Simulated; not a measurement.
# TiCo2: tests of the settings, part 3 of 4

This session on TiCo2 sets out to test the SCF method.

DFT PBEsol, scalar-relativistic, plane waves, PAW.

**5. SCF method: direct-min**

Input file input.yaml:

```yaml
crystal:
  lattice:
    - [0.0, 3.352, 3.352]
    - [3.352, 0.0, 3.352]
    - [3.352, 3.352, 0.0]
  atoms:
    - { symbol: Ti, position: [0.5, 0.5, 0.5], spin: -0.31 }
    - { symbol: Ti, position: [0.75, 0.75, 0.75], spin: -0.31 }
    - { symbol: Co, position: [0.125, 0.125, 0.125], spin: 0.82 }
    - { symbol: Co, position: [0.625, 0.125, 0.125], spin: 0.82 }
    - { symbol: Co, position: [0.125, 0.125, 0.625], spin: 0.82 }
    - { symbol: Co, position: [0.125, 0.625, 0.125], spin: 0.82 }
basis:
  ecutwfc: 420
kpoints:
  mp_grid: { grid: [10, 10, 10] }
hamiltonian:
  xc: pbesol
scf:
  occupations: { method: gaussian, width: 0.1 }
  algorithm: direct_min
output:
  forces: true
  stress: true
  eigenvalues: true
  populations: true
magnetization:
  spin_polarized: true
```

Launch:

```console
dft run input.yaml --threads 1 --pin off --max-ram 2560MiB --backend cpu --events-out ev --progress --plain --runs-dir out
```

The log of the run:

```text
Warning: RAYON_NUM_THREADS=1 ignored (pool sized by the plan → 1); use --threads N
Engine: dft, x86_64-unknown-linux-gnu
Pseudopotentials: kind: paw
Pseudopotential: Ti, paw, valence charge 12, recommended cutoff 420 eV (normal), Ti.paw
Pseudopotential: Co, paw, valence charge 17, recommended cutoff 420 eV (normal), Co.paw
Functional definition: PBEsol
  exchange = pbesol_x
  correlation = pbesol_c
Crystal: 6 atoms, lattice volume = 75.326 Å³
Basis set: ecut = 420 eV, 1459 PW (Γ), exchange–correlation on 64×64×64 points (8 copies of the dense FFT grid, shifted against one another)
Bands: 58, of which v1, the nominal top of the filled ones, is band 46 counted from 1 (45 counted from 0)
Symmetry: 48 space group operations
Space group: Fd-3m (ITA 227), of the structure as read, at distance tolerance 4.2e-5 Å
Magnetic group: BNS 227.128 (UNI 1630), of the structure as read, at distance tolerance 4.2e-5 Å
k-points: 47 of 1000
Non-local potential: Ti, projectors of the file, l = 0: 3, l = 1: 2, l = 2: 3, l = 3: 1
Non-local potential: Co, projectors of the file, l = 0: 3, l = 1: 2, l = 2: 3, l = 3: 1
PAW form: soft (Blöchl's): semilocal exchange-correlation on the pseudo side does not see the compensation charge
PAW frozen core: Ti, regenerated for the run's functional, and the local potential with it (the file was generated under x = pbe(κ = 0.804, μ = 0.2195149727645171), c = pbe(β = 0.06672455060314922))
PAW frozen core: Co, regenerated for the run's functional, and the local potential with it (the file was generated under x = pbe(κ = 0.804, μ = 0.2195149727645171), c = pbe(β = 0.06672455060314922))
PAW one-centre angular grid: Ti, 590 points (default); XC on 64 Gauss nodes
PAW one-centre angular grid: Co, 590 points (default); XC on 64 Gauss nodes
Initial density: superposition of atomic densities (chi_scale 0.1, normalization cell)
Starting moments: Σ|m| = 3.9 μB on 6 of 6 sites
Initial wavefunctions: pseudopotential atomic-orbital guess
Functional: x = pbesol(κ = 0.804, μ = 0.12345679012345678), c = pbesol(β = 0.046)
iter 1 solved again at ethr=9.15e-3 eV; its pass at ethr=1.00e-1 eV (dr2=8.41e0 eV) is discarded
SCF iter   1: F=—  HF=-25322.726045 eV  |F-HF|=—  |Δ(HF+E_count)|=         —  Δρ=9.63e-2 (↑3.69e-2 ↓9.63e-2)  dr2=8.08e0  dr2_m=8.98e-1  M=3.735 μB ∫|m|=4.584 μB  β_m=0.30  ethr=9.15e-3  ⟨swp⟩=2.1  Hψ=26019  notcnv=0
Mixer restart at iter 1: flushing history
preconditioner: auto → Kerker (q_TF=auto, 2.821 Å⁻¹)  [metal: Δε(μ)=0.012 eV  Ē_g=4.671 eV  σ=0.100 eV  W_gap=0.07  n_scr=26 (ndim 8)  ℏωp=28.4 eV  f_vac=0.000  D(μ)=5.72/eV (n_scr^D=58)]
spin=Collinear: Kerker preconditioning applied to the charge; magnetization (m = ρ↑ − ρ↓) channel mixes plain (no charge-response kernel on spin).
SCF iter   2: F=—  HF=-25319.345812 eV  |F-HF|=—  |Δ(HF+E_count)|=    3.38e0  Δρ=3.75e-2 (↑2.63e-2 ↓3.75e-2)  dr2=3.41e0  dr2_m=2.42e-1  M=3.273 μB ∫|m|=4.354 μB  β_m=0.38  ethr=8.78e-3  ⟨swp⟩=2.8  Hψ=11212  notcnv=0
SCF iter   3: F=—  HF=-25320.049660 eV  |F-HF|=—  |Δ(HF+E_count)|=   7.04e-1  Δρ=1.85e-2 (↑1.85e-2 ↓1.72e-2)  dr2=2.04e0  dr2_m=1.34e-2  M=2.929 μB ∫|m|=4.128 μB  ethr=3.71e-3  ⟨swp⟩=3.8  Hψ=12536  notcnv=0
Mixer restart at iter 3: flushing history
iter 4 solved again at ethr=2.95e-5 eV; its pass at ethr=2.22e-3 eV (dr2=2.71e-2 eV) is discarded
SCF iter   4: F=—  HF=-25321.677048 eV  |F-HF|=—  |Δ(HF+E_count)|=    1.63e0  Δρ=6.73e-3 (↑3.53e-3 ↓6.73e-3)  dr2=2.67e-2  dr2_m=1.51e-2  M=2.503 μB ∫|m|=4.333 μB  ethr=2.95e-5  ⟨swp⟩=2.9  Hψ=25119  notcnv=0
Mixer restart at iter 4: flushing history
SCF iter   5: F=—  HF=-25321.677806 eV  |F-HF|=—  |Δ(HF+E_count)|=   7.58e-4  Δρ=3.83e-3 (↑3.10e-3 ↓3.83e-3)  dr2=2.55e-4  dr2_m=8.26e-3  M=2.259 μB ∫|m|=4.044 μB  ethr=2.90e-5  ⟨swp⟩=2.3  Hψ=10108  notcnv=0
Mixer restart at iter 5: flushing history
SCF iter   6: F=—  HF=-25321.677638 eV  |F-HF|=—  |Δ(HF+E_count)|=   1.67e-4  Δρ=1.43e-3 (↑1.43e-3 ↓4.77e-4)  dr2=6.99e-4  dr2_m=5.03e-4  M=2.255 μB ∫|m|=4.007 μB  ethr=2.78e-7  ⟨swp⟩=4.7  Hψ=17643  notcnv=0
SCF iter   7: F=—  HF=-25321.677599 eV  |F-HF|=—  |Δ(HF+E_count)|=   3.96e-5  Δρ=7.17e-4 (↑5.19e-4 ↓7.17e-4)  dr2=1.86e-5  dr2_m=2.61e-4  M=2.233 μB ∫|m|=3.957 μB  ethr=2.78e-7  ⟨swp⟩=3.9  Hψ=13282  notcnv=0
SCF iter   8: F=—  HF=-25321.677795 eV  |F-HF|=—  |Δ(HF+E_count)|=   1.97e-4  Δρ=4.75e-5 (↑4.75e-5 ↓4.62e-5)  dr2=9.43e-7  dr2_m=8.17e-7  M=2.177 μB ∫|m|=3.819 μB  ethr=2.02e-8  ⟨swp⟩=4.0  Hψ=12966  notcnv=0
Mixer restart at iter 8: flushing history
SCF iter   9: F=—  HF=-25321.677796 eV  |F-HF|=—  |Δ(HF+E_count)|=   6.21e-7  Δρ=6.13e-6 (↑4.98e-6 ↓6.13e-6)  dr2=7.08e-9  dr2_m=2.03e-8  M=2.173 μB ∫|m|=3.809 μB  β_m=0.38  ethr=1.02e-9  ⟨swp⟩=3.1  Hψ=11717  notcnv=0
SCF iter  10: F=-25321.677796 eV  HF=-25321.677796 eV  |F-HF|=4.43e-8  |Δ(HF+E_count)|=   7.19e-9  Δρ=7.02e-6 (↑1.76e-6 ↓7.02e-6)  dr2=5.25e-8  dr2_m=8.34e-9  M=2.173 μB ∫|m|=3.809 μB  ethr=7.70e-12  ⟨swp⟩=4.4  Hψ=17333  notcnv=0
SCF 1 converged in 10 iterations: F = -25321.677796 eV  dr2 = 5.25e-8
  Residual-converged pass: ⟨swp⟩=1.4  Hψ=5659  notcnv=0  max |occ|·‖R‖ = 6.7e-6 eV (tolerance 6.7e-6 eV)  dr2=5.25e-8  dr2_m=8.34e-9  dr2_onsite=1.07e-8  max |Δocc| = 6.3e-11
SCF converged after 10 iterations
Magnetization: 2.1728 μB (47.0864 up, 44.9136 down)
Absolute magnetization: 3.8092 μB (∫|ρ↑−ρ↓|, with the PAW one-centre terms)
Spin contamination: 0.2584 ħ² per cell (⟨S²⟩ above its minimum at these occupations)
Per-site moments (μB) at R_I (Å): [(-0.2843867450529487, 1.1464742744061027), (-0.2843867450529488, 1.1464742744061027), (0.7436565339302, 0.9777165463466391), (0.7436565339301998, 0.9777165463466391), (0.7436565339301996, 0.9777165463466391), (0.7436565339302001, 0.9777165463466391)]
Free energy (F): -25321.677796 eV
Harris-Foulkes:  -25321.677796 eV  (|F-HF|=4.43e-8)
Internal energy: -25321.635071 eV  (E = F + TS)
E sigma→0 (E₀):  -25321.656433 eV
Entropy (-TS):   -0.042725 eV (-7.121 meV/atom)
Fermi energy:    16.864249 eV
--- Per-component energies (eV) ---
  E_band       = -1330.593607
  E_kinetic    = 2366.411127
  E_local      = -14360.436553  (includes V_loc(G=0)·N_el)
  E_nonlocal   = 1828.504276
  E_hartree    = 6090.659694
  E_xc         = -827.786861
  E_vxc        = -1065.555595  (∫ρ·V_xc dr)
  E_paw        = -7969.131580  (= ΣΔE_a)
  E_vpaw       = -2280.810746  (= ΣTr[D̂ρ^β])
  E_aug_tail   = 0.000459  (compensation charges beyond the density's cutoff)
  E_ewald      = -12450.888079
  E_core_change = 1.032446  (= ΣΔE_core)
  E_smearing   = -0.042725  (= −TS)
  E_closure    = 0.000000  (closes the sum)
  Σ components = -25321.677796   (vs F -25321.677796, Δ=0.00e0)
--- Forces (eV/Å), atoms counted from 1 ---
  atom   1  Ti     0.00000000    -0.00000000    -0.00000000
  atom   2  Ti     0.00000000    -0.00000000     0.00000000
  atom   3  Co     0.00000000    -0.00000000    -0.00000000
  atom   4  Co     0.00000000    -0.00000000    -0.00000000
  atom   5  Co     0.00000000    -0.00000000    -0.00000000
  atom   6  Co     0.00000000    -0.00000000     0.00000000
  max |Σ_I F_I| component: 1.62e-17 eV/Å
--- Stress (GPa, compression-positive) ---
      -11.666815       0.000000       0.000000
        0.000000     -11.666815      -0.000000
        0.000000       0.000000     -11.666815
  P = ⅓ Tr σ = -11.6668 GPa (-116.668 kbar)
--- Band table (eV; the first three rows and the last of 94) ---
  k-point 0 ↑: bands = ["-78.3271", "-78.2590", "-78.2590", "-78.2590", "-42.0638", "-41.7969", "-41.7969", "-41.7969", "-41.7001", "-41.7001", "-41.5582", "-41.5582", "-41.5582", "-41.5461", "-41.5461", "-41.5461", "-39.9053", "-39.8218", "-16.3040", "-16.3040", "-16.3040", "-16.1180", "-16.1180", "-16.1180", "8.7391", "11.9416", "12.7264", "12.7264", "12.7264", "13.5149", "13.5149", "13.5149", "13.8013", "13.8013", "15.6877", "15.6877", "15.7268", "15.7268", "15.7268", "15.8188", "15.8188", "15.8581", "15.8581", "15.8581", "16.2135", "16.2135", "16.2135", "17.2134", "17.2134", "17.2134", "17.7852", "17.7852", "17.7852", "18.0505", "19.4434", "19.4434", "22.3898", "22.3898"]
  k-point 1 ↑: bands = ["-78.3258", "-78.2603", "-78.2590", "-78.2590", "-42.0567", "-41.7960", "-41.7938", "-41.7938", "-41.6986", "-41.6986", "-41.5667", "-41.5600", "-41.5600", "-41.5490", "-41.5490", "-41.5461", "-39.9034", "-39.8233", "-16.3059", "-16.3059", "-16.3033", "-16.1193", "-16.1160", "-16.1160", "8.8511", "11.9872", "12.7405", "12.7520", "12.7520", "13.4600", "13.5461", "13.5461", "13.8235", "13.8235", "15.4658", "15.4658", "15.5727", "15.6297", "15.6297", "15.8085", "15.8085", "15.8535", "15.9992", "15.9992", "16.1732", "16.3153", "16.3153", "17.2134", "17.2283", "17.2716", "17.2716", "17.7599", "17.7599", "18.5706", "19.4180", "19.4180", "21.7951", "22.3161"]
  k-point 2 ↑: bands = ["-78.3223", "-78.2638", "-78.2591", "-78.2591", "-42.0372", "-41.7929", "-41.7857", "-41.7857", "-41.6933", "-41.6933", "-41.5907", "-41.5699", "-41.5699", "-41.5527", "-41.5527", "-41.5461", "-39.8984", "-39.8276", "-16.3108", "-16.3108", "-16.3020", "-16.1221", "-16.1110", "-16.1110", "9.1784", "12.0978", "12.7827", "12.8231", "12.8231", "13.3097", "13.6354", "13.6354", "13.8927", "13.8927", "15.1890", "15.2309", "15.2309", "15.2922", "15.2922", "15.8221", "15.8221", "15.8414", "15.8554", "16.0728", "16.0728", "16.5982", "16.5982", "16.7912", "17.2133", "17.3305", "17.3305", "17.7465", "17.7465", "19.1361", "19.3654", "19.3654", "20.7985", "22.0537"]
  k-point 46 ↓: bands = ["-77.4100", "-77.4100", "-77.3753", "-77.3753", "-40.9963", "-40.9963", "-40.8660", "-40.8660", "-40.8123", "-40.8123", "-40.7984", "-40.7984", "-40.7380", "-40.7380", "-40.7091", "-40.7091", "-40.1094", "-40.1094", "-16.5997", "-16.5997", "-16.4663", "-16.4663", "-16.3322", "-16.3322", "11.9392", "11.9392", "12.9719", "12.9719", "14.0290", "14.0290", "14.1671", "14.1671", "14.4271", "14.4271", "14.7461", "14.7461", "15.1302", "15.1302", "15.3183", "15.3183", "15.6276", "15.6276", "16.2418", "16.2418", "16.9912", "16.9912", "17.3266", "17.3266", "17.7320", "17.7320", "18.1228", "18.1228", "18.9083", "18.9083", "18.9887", "18.9887", "19.1747", "19.1747"]
--- Löwdin populations: 6 sites ---
  site symbol       q [e]    m [muB]
     0     Ti     11.7695    -0.3501
     1     Ti     11.7695    -0.3501
     2     Co     16.8324     0.7438
     3     Co     16.8324     0.7438
     4     Co     16.8324     0.7438
     5     Co     16.8324     0.7438
  spilling = 0.012297 (of n_electrons = 92.000000)
```

Wall time 2.1 min (1 thread of Intel Xeon 6975P-C (Granite Rapids), shared host); peak memory 1.5 GiB.

Read-out: -4220.2761 eV/atom at zero smearing, pressure -11.67 GPa and no gap on the mesh. Site moments in spheres: Ti -0.28 (×2), Co +0.74 (×4) μB; cell moment 2.17 μB.

(Continued in part 4 of 4.)
